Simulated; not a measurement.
# C₇H₅BrO₂: a spread of methods and bases, part 2 of 2

Gaussian basis; the settings change from run to run.

### Step 7. RPBE/def2-TZVP

Options: high accuracy.

in.yaml reads:

```yaml
crystal:
  periodic: [false, false, false]
  atoms:
    - {symbol: O, position_ang: [2.967432, -0.161043, -0.453643]}
    - {symbol: C, position_ang: [1.900223, -0.631141, -0.750905]}
    - {symbol: O, position_ang: [1.779992, -1.646698, -1.623561]}
    - {symbol: C, position_ang: [0.600343, -0.172881, -0.214248]}
    - {symbol: C, position_ang: [0.605023, 0.875689, 0.699819]}
    - {symbol: C, position_ang: [-0.580331, 1.344273, 1.233801]}
    - {symbol: C, position_ang: [-1.773149, 0.752964, 0.843841]}
    - {symbol: Br, position_ang: [-3.394178, 1.384732, 1.566216]}
    - {symbol: C, position_ang: [-1.798231, -0.292890, -0.065766]}
    - {symbol: C, position_ang: [-0.605371, -0.753867, -0.594118]}
    - {symbol: H, position_ang: [2.677684, -1.865067, -1.908544]}
    - {symbol: H, position_ang: [1.553578, 1.315310, 0.982970]}
    - {symbol: H, position_ang: [-0.583749, 2.159488, 1.945427]}
    - {symbol: H, position_ang: [-2.740275, -0.739622, -0.355640]}
    - {symbol: H, position_ang: [-0.608981, -1.569237, -1.305649]}
basis:
  gaussian: {orbitals: def2-TZVP}
hamiltonian: {xc: {name: RPBE}}
accuracy: high
output: {forces: true}
```

The run is started by

```bash
dft run in.yaml --threads 4 --pin off --events-out ev --progress --plain --max-ram 41984MiB --backend cuda --devices 0, --max-vram 37GiB
```

The program printed:

```text
Functional definition: RPBE
  name "RPBE"
  cite "Hammer, Hansen & Nørskov, Phys. Rev. B 59, 7413 (1999) doi:10.1103/PhysRevB.59.7413"
  cite "Perdew, Burke & Ernzerhof, Phys. Rev. Lett. 77, 3865 (1996) doi:10.1103/PhysRevLett.77.3865"
  parameter kappa = 0.804
  parameter beta = 0.06672455060314922
  exchange = rpbe_x(kappa = kappa, mu = beta*pi^2/3)
  correlation = pbe_c(beta = beta)
6362 factors; integrals over basis functions are off by at most 1.9e-7 eV
mean field evaluation 1: about -81451.0037 eV, gradient 1.1e2 eV
mean field evaluation 2: about -81132.5095 eV, gradient 3.4e2 eV
mean field evaluation 4: about -81385.8873 eV, gradient 1.6e2 eV
mean field evaluation 8: about -81481.8054 eV, gradient 2.1e0 eV
mean field evaluation 16: about -81481.7998 eV, gradient 9.4e-3 eV
mean field -81481.79983370 eV, -2994.4009135409 hartree, gradient 4.3e-8 eV, S^2 0.000000; 0 other end points of the search recorded, 0 dependent functions left out
the calculation of the forces begins
reference -81481.79983785 eV, -2994.4009136934 hartree; 49, 49 occupied and 308, 308 virtual orbitals, 6362 factors
Total energy: -81481.79983785 eV, -2994.4009136934 hartree
Atom 0 at     2.967432    -0.161043    -0.453643 Å, force     1.546276     0.682524     0.432149 eV/Å
Atom 1 at     1.900223    -0.631141    -0.750905 Å, force    -0.745420     0.040787     0.113334 eV/Å
Atom 2 at     1.779992    -1.646698    -1.623561 Å, force    -0.644203    -0.818071    -0.645129 eV/Å
Atom 3 at     0.600343    -0.172881    -0.214248 Å, force     0.249264    -0.135806    -0.146766 eV/Å
Atom 4 at     0.605023     0.875689     0.699819 Å, force     0.336987     0.234104     0.169482 eV/Å
Atom 5 at    -0.580331     1.344273     1.233801 Å, force     0.060524     0.363691     0.309882 eV/Å
Atom 6 at    -1.773149     0.752964     0.843841 Å, force    -0.225179     0.089343     0.103683 eV/Å
Atom 7 at    -3.394178     1.384732     1.566216 Å, force    -0.582465     0.226870     0.259520 eV/Å
Atom 8 at    -1.798231    -0.292890    -0.065766 Å, force    -0.390854    -0.241021    -0.169891 eV/Å
Atom 9 at    -0.605371    -0.753867    -0.594118 Å, force    -0.099750    -0.327466    -0.274367 eV/Å
Atom 10 at     2.677684    -1.865067    -1.908544 Å, force     0.534844    -0.129106    -0.169065 eV/Å
Atom 11 at     1.553578     1.315310     0.982970 Å, force     0.230071     0.129816     0.089750 eV/Å
Atom 12 at    -0.583749     2.159488     1.945427 Å, force     0.013972     0.221154     0.190954 eV/Å
Atom 13 at    -2.740275    -0.739622    -0.355640 Å, force    -0.248637    -0.128104    -0.086601 eV/Å
Atom 14 at    -0.608981    -1.569237    -1.305649 Å, force    -0.035432    -0.208716    -0.176935 eV/Å
Dipole moment:    -0.120619    -0.204765    -0.165838 e Å
```

Run time: 6 s. Hardware: 1 × H100 (card shared with other runs) with 4 threads of AMD EPYC 7R13, shared host; peak host memory 1.5 GiB.

Largest force 1.745 eV/Å, dipole 1.39 D.

### Step 8. CCSD(T)/pcseg-2

Set apart from the defaults: density fitting with def2-universal-jkfit, correlated electrons set to all.

Edit in.yaml of step 7 so:

```diff
@@ -19,5 +19,4 @@
 basis:
-  gaussian: {orbitals: def2-TZVP}
-hamiltonian: {xc: {name: RPBE}}
-accuracy: high
-output: {forces: true}
+  gaussian: {orbitals: pcseg-2, fitting: {mean_field: def2-universal-jkfit}}
+hamiltonian: {xc: {name: HF}}
+correlation: {method: ccsd_t, electrons: all}
```

The command is unchanged.

The program printed:

```text
Functional definition: HF
  name "HF"
  cite "Fock, Z. Phys. 61, 126 (1930) doi:10.1007/BF01340294"
  parent pbe
  exchange = exact_x
  correlation = 0
1035 factors; integrals over basis functions are off by at most 9.7e-1 eV
mean field evaluation 1: about -81363.7063 eV, gradient 5.4e1 eV
mean field evaluation 2: about -81368.8627 eV, gradient 2.9e1 eV
mean field evaluation 4: about -81370.4586 eV, gradient 2.5e0 eV
mean field evaluation 8: about -81370.4753 eV, gradient 2.4e-6 eV
mean field -81370.47533803 eV, -2990.3098137834 hartree, gradient 2.4e-6 eV, S^2 0.000000; 0 other end points of the search recorded, 0 dependent functions left out; unrestricted orbitals would lower it
mean field evaluation 16: about -81370.5456 eV, gradient 2.2e-1 eV
reference -81370.47533803 eV, -2990.3098137834 hartree; 49, 49 occupied and 334, 334 virtual orbitals, 1035 factors
second order -50.61638746 eV of doubles, -0.00000000 eV of singles
cycle   1  -49.37878706 eV  change     1.2e0 eV  update   1.7e-1
cycle   2  -50.72032893 eV  change    -1.3e0 eV  update   5.5e-2
cycle   3  -51.00324677 eV  change   -2.8e-1 eV  update   2.5e-2
cycle   4  -50.97934251 eV  change    2.4e-2 eV  update   7.3e-3
cycle   5  -50.97428384 eV  change    5.1e-3 eV  update   3.8e-3
cycle   6  -50.97795365 eV  change   -3.7e-3 eV  update   1.3e-3
cycle   7  -50.97779582 eV  change    1.6e-4 eV  update   5.5e-4
cycle   8  -50.97735605 eV  change    4.4e-4 eV  update   2.3e-4
cycle   9  -50.97742561 eV  change   -7.0e-5 eV  update   8.7e-5
cycle  10  -50.97754236 eV  change   -1.2e-4 eV  update   3.3e-5
perturbative correction -2.48371403 eV, -0.0912748072 hartree
Total energy: -81423.93659442 eV, -2992.2744787186 hartree
```

Wall time 37 s (1 × H100 (card shared with other runs) with 4 threads of AMD EPYC 7R13, shared host); peak host memory 0.86 GiB.

T1 0.010.

### Step 9. LC-wPBE/cc-pVTZ

Set apart from the defaults: atoms shaken by 0.08 Å, the search for lower states set to light.

in.yaml reads:

```yaml
crystal:
  periodic: [false, false, false]
  atoms:
    - {symbol: O, position_ang: [3.061034, -0.086520, -0.302656]}
    - {symbol: C, position_ang: [1.861393, -0.670550, -0.785246]}
    - {symbol: O, position_ang: [1.799258, -1.790825, -1.769796]}
    - {symbol: C, position_ang: [0.661373, -0.219683, -0.271508]}
    - {symbol: C, position_ang: [0.623234, 0.814111, 0.706938]}
    - {symbol: C, position_ang: [-0.537071, 1.296560, 1.172854]}
    - {symbol: C, position_ang: [-1.808252, 0.716055, 0.877640]}
    - {symbol: Br, position_ang: [-3.481671, 1.381985, 1.621620]}
    - {symbol: C, position_ang: [-1.833686, -0.301342, -0.063008]}
    - {symbol: C, position_ang: [-0.625319, -0.750792, -0.656054]}
    - {symbol: H, position_ang: [2.671986, -1.879714, -2.030028]}
    - {symbol: H, position_ang: [1.462644, 1.357415, 0.998980]}
    - {symbol: H, position_ang: [-0.872449, 2.105774, 2.068524]}
    - {symbol: H, position_ang: [-2.746968, -0.849236, -0.348227]}
    - {symbol: H, position_ang: [-0.600730, -1.647616, -1.302817]}
basis:
  gaussian: {orbitals: cc-pVTZ}
hamiltonian: {xc: {name: LC-wPBE}}
scf: {lower_state_search: light}
output: {forces: true}
```

Launched as before.

The program printed:

```text
Functional definition: LC-wPBE
  name "LC-wPBE"
  cite "Vydrov & Scuseria, J. Chem. Phys. 125, 234109 (2006) doi:10.1063/1.2409292"
  cite "Heyd & Scuseria, J. Chem. Phys. 120, 7274 (2004) doi:10.1063/1.1668634"
  cite "Ernzerhof & Perdew, J. Chem. Phys. 109, 3313 (1998) doi:10.1063/1.476928"
  cite "Perdew, Burke & Ernzerhof, Phys. Rev. Lett. 77, 3865 (1996) doi:10.1103/PhysRevLett.77.3865"
  parent pbe
  parameter omega = 0.4/bohr
  exchange = pbe_x_sr(omega) + exact_x_lr(omega)
  correlation = pbe_c
2156 factors; their error is unknown
612 factors; integrals over basis functions are off by at most 6.3e-5 eV
mean field evaluation 1: about -81457.3176 eV, gradient 6.7e1 eV
mean field evaluation 2: about -81453.0045 eV, gradient 8.8e1 eV
mean field evaluation 4: about -81465.5651 eV, gradient 5.9e0 eV
mean field evaluation 8: about -81465.6399 eV, gradient 2.4e-1 eV
mean field evaluation 16: about -81465.5956 eV, gradient 5.9e-3 eV
mean field -81465.59563295 eV, -2993.8054201470 hartree, gradient 6.6e-5 eV, S^2 0.000000; 0 other end points of the search recorded, 0 dependent functions left out
the calculation of the forces begins
reference -81465.59563296 eV, -2993.8054201473 hartree; 49, 49 occupied and 334, 334 virtual orbitals, 2156 factors
Total energy: -81465.59563296 eV, -2993.8054201473 hartree
Atom 0 at     3.061034    -0.086520    -0.302656 Å, force    -7.671901    -4.591582    -4.039986 eV/Å
Atom 1 at     1.861393    -0.670550    -0.785246 Å, force     9.468551     0.253922     0.247967 eV/Å
Atom 2 at     1.799258    -1.790825    -1.769796 Å, force    -2.351983     4.239967     4.078955 eV/Å
Atom 3 at     0.661373    -0.219683    -0.271508 Å, force    -5.272740     0.868577     1.140395 eV/Å
Atom 4 at     0.623234     0.814111     0.706938 Å, force    -0.072497    -0.428400    -1.474772 eV/Å
Atom 5 at    -0.537071     1.296560     1.172854 Å, force    -5.490596     1.895438     3.967820 eV/Å
Atom 6 at    -1.808252     0.716055     0.877640 Å, force     0.588455    -0.244021    -1.217478 eV/Å
Atom 7 at    -3.481671     1.381985     1.621620 Å, force     1.598624    -0.568622    -0.534027 eV/Å
Atom 8 at    -1.833686    -0.301342    -0.063008 Å, force     0.451104    -0.905317    -0.580424 eV/Å
Atom 9 at    -0.625319    -0.750792    -0.656054 Å, force     1.396165     0.012808     1.089210 eV/Å
Atom 10 at     2.671986    -1.879714    -2.030028 Å, force     3.010932    -0.408033    -0.863689 eV/Å
Atom 11 at     1.462644     1.357415     0.998980 Å, force     1.743342     0.236005     0.337101 eV/Å
Atom 12 at    -0.872449     2.105774     2.068524 Å, force     2.503098    -1.790937    -2.611572 eV/Å
Atom 13 at    -2.746968    -0.849236    -0.348227 Å, force     0.418475     0.589769     0.250674 eV/Å
Atom 14 at    -0.600730    -1.647616    -1.302817 Å, force    -0.319030     0.840426     0.209827 eV/Å
Dipole moment:    -0.436152    -0.175671    -0.138348 e Å
```

Run time: 2.3 s. Hardware: 1 × H100 (card shared with other runs) with 4 threads of AMD EPYC 7R13, shared host; peak host memory 0.96 GiB.

Largest force 9.811 eV/Å, dipole 2.35 D.

### Step 10. The runs in one table

```tsv
level	charge	multiplicity	geometry	functions	energy (eV)	time
wB97X/def2-SVP	0	1	shaken	183	-81461.523	9 s
wB97X/6-31G	0	1	scaled	120	-81464.636	6 s
wPBEh/cc-pVTZ	0	1	relaxed	383	-81466.093	2.6 s
HSE06/def2-mTZVPP	-1	2	relaxed	242	-81464.095	22 s
CAM-B3LYP/aug-cc-pVDZ	0	1	shaken	288	-81475.094	2.9 s
RPBE/def2-TZVP	0	1	relaxed	357	-81481.800	6 s
CCSD(T)/pcseg-2	0	1	relaxed	383	-81423.937	37 s
LC-wPBE/cc-pVTZ	0	1	shaken	383	-81465.596	2.3 s
```

### Step 11. What came out

What follows sums up all 2 parts.

| quantity | value |
| --- | --- |
| runs | 8 |
| quickest | LC-wPBE/cc-pVTZ, 2.3 s |
| slowest | CCSD(T)/pcseg-2, 37 s |
| spread of total energies, same state and geometry | 57.9 eV |

CCSD(T)/pcseg-2 took 16 times as long as LC-wPBE/cc-pVTZ. The jobs differ in tasks and options as well as level. Total energies at one charge and spin differ by 58 eV between levels, so only differences within one level mean anything. At the PBE0-D4/def2-TZVP geometry and in the same state, runs without warnings or point charges leave forces up to 1.74 eV/Å (RPBE/def2-TZVP), against 19.0 eV/Å where the atoms were moved.
